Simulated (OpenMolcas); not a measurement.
**Nb³⁺ among point charges: CASSCF levels and susceptibility**

How does a field of 4 point charges split the states of Nb³⁺, and what χT follows?

Program: OpenMolcas 26.06. Level of theory: state-averaged CASSCF, spin-orbit coupling by RASSI with atomic mean-field integrals. These are calculated values, not measurements, unless marked.

1 further run of the same task is left out (it didn't finish).

### Step 1. What is computed

* Species: Nb³⁺ (niobium, Z = 41, 38 electrons)
* Basis: ANO-RCC-VDZP [6s5p3d1f], 43 functions
* Scalar Hamiltonian: DKH2, point nucleus
* Inactive shells: 1s 2s 2p 3s 3p 3d 4s 4p
* Active space: 2 electrons in 5 orbitals (4d)
* Some configurations of this space: 4d²
* Orbitals: optimised for each spin and parity, averaged over all roots

The outer shells:

4d2
```
4d [↑ ][↑ ][  ][  ][  ]
```

The ion sits among 4 point charges of -2.5 e arranged as a square (D4h), 1.85 Å from the ion. The active orbitals were held to one l.

The work runs as a chain of OpenMolcas steps in one folder; each step below is one input file. Labels, J, g values, rates, χT and fits are worked out afterwards by a script from the matrices that RASSI stores. The input lists half of the charges; inversion (Group=XYZ) makes the rest.

### Step 2. GATEWAY and SEWARD: basis and integrals

Input file a.inp:

```
&GATEWAY
Coord
1

Nb 0.0 0.0 0.0
Basis=ANO-RCC-VDZP
Group=XYZ
NoMove
AngMom=0.0 0.0 0.0
AMFI
XField
2 Angstrom 0
1.850000 0.000000 0.000000 -2.500000
0.000000 1.850000 0.000000 -2.500000
&SEWARD
```

The run is started by

```
OMP_NUM_THREADS=1 MOLCAS_MEM=1689 MOLCAS_PROJECT=a pymolcas a.inp > a.log
```

The program printed:

```text
Basis set label: NB.ANO-RCC...6S5P3D1F.

      Electronic valence basis set:
      ------------------
      Associated Effective Charge  41.000000 au
      Associated Actual Charge     41.000000 au
      Nuclear Model: Point charge

      Shell  nPrim  nBasis  Cartesian Spherical Contaminant
         s      21       6        X
         p      18       5        X
         d      13       3                 X
         f       6       1                 X
                  Relativistic Douglas-Kroll-Hess integrals:
                    - DKH order of Hamiltonian: 2
                    - DKH order of Properties : 0
                  Atomic mean-field integrals
```

### Step 3. Reference wave functions, triplets of even parity, 10 roots

Input file a.inp:

```
&RASSCF
FileOrb=start.orb
Symmetry=1
Spin=3
nActEl=2 0 0
Inactive=9 9
Ras2=5 0
CIRoot=10 10 1
SDav=10
CIMx=300
Iter=120 100
PrWF=0.3
OrbListing=Nothing
MaxOrb=0
SupSym
1
15 4 5 6 7 8 10 11 12 13 14 17 18 19 20 21
0
>>> COPY $Project.JobIph JOB001
```

The run is started by

```
OMP_NUM_THREADS=1 MOLCAS_MEM=1689 MOLCAS_PROJECT=a pymolcas a.inp > a.log
```

start.orb holds the contracted functions of the basis, ordered by shell, or the orbitals of the step before.

The program printed, cut to the lines that bear on the results:

```text
[...]
      Number of active orbitals                  5
[...]
      Spin quantum number                      1.0
[...]
      Active orbitals                            5   0
[...]
      Number of CSFs                            10
      Number of root(s) required                10
[...]
      Convergence after 10 iterations
[...]
      Natural orbitals and occupation numbers for root  1
      sym 1:   0.001534  -0.000000   0.998466   0.998466   0.001534
      Natural orbitals and occupation numbers for root  2
      sym 1:  -0.000000   0.992937   0.992937   0.007063   0.007063
      Natural orbitals and occupation numbers for root  3
      sym 1:   0.000000   0.992937   0.007063   0.992937   0.007063
::    RASSCF root number  1 Total energy:  -3824.02086588
::    RASSCF root number  2 Total energy:  -3823.98528623
::    RASSCF root number  3 Total energy:  -3823.98528623
[...]
::    RASSCF root number  7 Total energy:  -3823.76827948
::    RASSCF root number  8 Total energy:  -3823.76827948
::    RASSCF root number  9 Total energy:  -3823.74899810
::    RASSCF root number 10 Total energy:  -3823.59189775
```

### Step 4. CASSCF: singlets of even parity, 15 roots

Input file a.inp:

```
&RASSCF
FileOrb=start.orb
Symmetry=1
Spin=1
nActEl=2 0 0
Inactive=9 9
Ras2=5 0
CIRoot=15 15 1
SDav=15
CIMx=300
Iter=120 100
PrWF=0.3
OrbListing=Nothing
MaxOrb=0
SupSym
1
15 4 5 6 7 8 10 11 12 13 14 17 18 19 20 21
0
>>> COPY $Project.JobIph JOB002
```

The program printed, cut to the lines that bear on the results:

```text
[...]
      Number of active orbitals                  5
[...]
      Spin quantum number                      0.0
[...]
      Active orbitals                            5   0
[...]
      Number of CSFs                            15
      Number of root(s) required                15
[...]
      Convergence after  8 iterations
[...]
      Natural orbitals and occupation numbers for root  1
      sym 1:   0.003413   0.996587   0.003413   0.996587   0.000000
      Natural orbitals and occupation numbers for root  2
      sym 1:  -0.000000   0.998923   0.001077   0.998923   0.001077
      Natural orbitals and occupation numbers for root  3
      sym 1:   0.007258   0.876684   0.237654   0.876684   0.001720
::    RASSCF root number  1 Total energy:  -3823.98394850
::    RASSCF root number  2 Total energy:  -3823.98370000
::    RASSCF root number  3 Total energy:  -3823.95751863
[...]
::    RASSCF root number 12 Total energy:  -3823.69838065
::    RASSCF root number 13 Total energy:  -3823.67828192
::    RASSCF root number 14 Total energy:  -3823.56712565
::    RASSCF root number 15 Total energy:  -3823.40376633
```

### Step 5. State interaction with spin-orbit coupling

Input file a.inp:

```
&RASSI
NrOfJobIphs=2 10 15
1 2 3 4 5 6 7 8 9 10
1 2 3 4 5 6 7 8 9 10 11 12 13 14 15
IphNames
JOB001
JOB002
EJob
SpinOrbit
DIPRint=1.0
SOCoupling=1000.0
Subsets=2
Property=9
'ANGMOM' 1 'ANGMOM' 2 'ANGMOM' 3 'MLTPL  1' 1 'MLTPL  1' 2 'MLTPL  1' 3
'AMFI' 1 'AMFI' 2 'AMFI' 3
SOProperty=3
'ANGMOM' 1 'ANGMOM' 2 'ANGMOM' 3
```

The run is started by

```
OMP_NUM_THREADS=1 MOLCAS_MEM=1689 MOLCAS_PROJECT=a pymolcas a.inp > a.log
```

The program printed, cut to the lines that bear on the results:

```text
SPIN-FREE ENERGIES:
  (Shifted by EMIN (a.u.) =      -3824.0208658832)
 SF State       Relative EMIN(au)   Rel lowest level(eV)    D:o, cm**(-1)      L_eff
     1             0.0000000000        0.0000000000              0.0000         2.6
     2             0.0355796581        0.9681718185           7808.8323         2.2
     3             0.0355796581        0.9681718185           7808.8323         2.2
    11             0.0369173851        1.0045732245           8102.4295         3.1
    12             0.0371658848        1.0113352471           8156.9689         3.1
    13             0.0633472519        1.7237665390          13903.1148         3.5
    14             0.0657475227        1.7890812362          14429.9133         3.7
    15             0.0657475227        1.7890812362          14429.9133         3.7
    16             0.1095920113        2.9821505491          24052.6663         2.1
     4             0.1356982322        3.6925370102          29782.3195         2.5
[...]
Eigenvalues of complex Hamiltonian:
   -----------------------------------
  (Shifted by EMIN (a.u.) =      -3824.0208658832)
 SO State       Relative EMIN(au)   Rel lowest level(eV)    D:o, cm**(-1)     J-value
     1            -0.0003013570        0.0000000000              0.0000         2.8
     2            -0.0001796288        0.0033123917             26.7162         2.7
     3            -0.0001796288        0.0033123917             26.7162         2.7
     4             0.0341842965        0.9384024369           7568.7261         2.3
     5             0.0342685469        0.9406950059           7587.2169         2.3
     6             0.0346791071        0.9518669187           7677.3245         2.2
     7             0.0346916790        0.9522090181           7680.0837         2.4
     8             0.0356390826        0.9779891819           7888.0147         2.4
     9             0.0356390826        0.9779891819           7888.0147         2.4
    10             0.0390498189        1.0708000440           8636.5848         2.4
    11             0.0393872437        1.0799818425           8710.6410         2.4
[...]
```

Time for these steps: 6.9 s (1 thread, shared host).

States without spin-orbit coupling:

```csv
state,degeneracy,E (cm-1),free-ion L (%)
3A2,1,0,F (85)
3E,2,7809,F (56)
1B2,1,8102,G (51)
1B1,1,8157,G (56)
1A1,1,13903,G (78)
1E,2,14430,G (84)
1A1,1,24053,D (51)
3E,2,29782,F (72)
3B2,1,33072,F (100)
1E,2,38050,G (55)
1B2,1,43839,D (51)
3E,2,55436,F (72)
3B1,1,59668,F (100)
1E,2,63631,G (61)
1B1,1,70777,D (56)
1A1,1,75188,G (59)
3A2,1,94148,P (85)
1A2,1,99584,G (100)
1A1,1,135438,G (43)
```

With spin-orbit coupling:

| E (cm-1) | Degeneracy | Label | 2S+1 | g |
| --- | --- | --- | --- | --- |
| 0.0 | 1 | A1 | 3 |  |
| 26.7 | 2 | E | 3 | 0.00 0.00 4.00 |
| 7569 | 1 | B1 | 3 |  |
| 7587 | 1 | B2 | 3 |  |
| 7677 | 1 | A2 | 3 |  |
| 7680 | 1 | A1 | 3 |  |
| 7888 | 2 | E | 3 | 0.00 0.00 1.98 |
| 8637 | 1 | B2 | 1 |  |
| 8711 | 1 | B1 | 1 |  |
| 13974 | 1 | A1 | 1 |  |
| 14507 | 2 | E | 1 | 0.00 0.00 2.00 |
| 24159 | 1 | A1 | 1 |  |
| 29460 | 1 | B1 | 3 |  |
| 29513 | 1 | B2 | 3 |  |
| 29794 | 2 | E | 3 | 0.00 0.00 2.60 |
| 30136 | 1 | A2 | 3 |  |
| 30142 | 1 | A1 | 3 |  |
| 33140 | 2 | E | 3 | 0.00 0.00 3.79 |
| 33200 | 1 | B1 | 3 |  |
| 38119 | 2 | E | 1 | 0.00 0.00 1.49 |
| 43899 | 1 | B2 | 1 |  |
| 55376 | 1 | B2 | 3 |  |
| 55419 | 1 | B1 | 3 |  |
| 55492 | 2 | E | 3 | 0.00 0.00 1.41 |

Principal g values are given for doublets only; a zero marks a field direction without first-order Zeeman splitting.

Powder χT (cm³ K/mol): 0.08 at 2 K, 0.20 at 5 K, 0.40 at 10 K, 0.65 at 20 K, 0.81 at 50 K, 0.85 at 100 K, 0.87 at 150 K, 0.88 at 200 K, 0.89 at 250 K, 0.90 at 300 K.

Orbitals of the lowest block (energies include the constant potential of the surroundings):

```csv
shell,space,energy (hartree),mean occupation,⟨r²⟩ (bohr²)
1s,inactive,-699.6420,2.000,0.00172
2s,inactive,-99.2227,2.000,0.0292
2p,inactive,-88.2388,6.000,0.0231
3s,inactive,-16.3970,2.000,0.222
3p,inactive,-12.6964,6.000,0.228
3d,inactive,-6.6274,10.000,0.224
4s,inactive,-1.0132,2.000,1.51
4p,inactive,0.0840,6.000,1.86
4d,RAS2,,2.000,4.86
```

### Step 6. Results

| quantity | value |
| --- | --- |
| method | CASSCF |
| spin-free ground state | 3A2, 1-fold in its orbital part |
| first state of the same spin within the active space | 3E at 7810 cm⁻¹ |
| lowest level | 1-fold A1 |
| next level | 26.7 cm⁻¹ |
| χT at 300 K | 0.90 cm³ K/mol |
| effective moment at 300 K | 2.68 μB |

The spin-free ground state (3A2) comes to 85 % from free-ion F terms and keeps the highest spin of the shell. χT at 300 K is 0.90, against 1.00 cm³ K/mol for the spin alone, so spin-orbit coupling lowers it. The field of point charges can differ much from that of real complexes. Point charges carry no covalency, so the field is a model and not that of real ligands.

Timing: the OpenMolcas run behind this needed 6.9 s of wall time on one thread (processor not recorded).
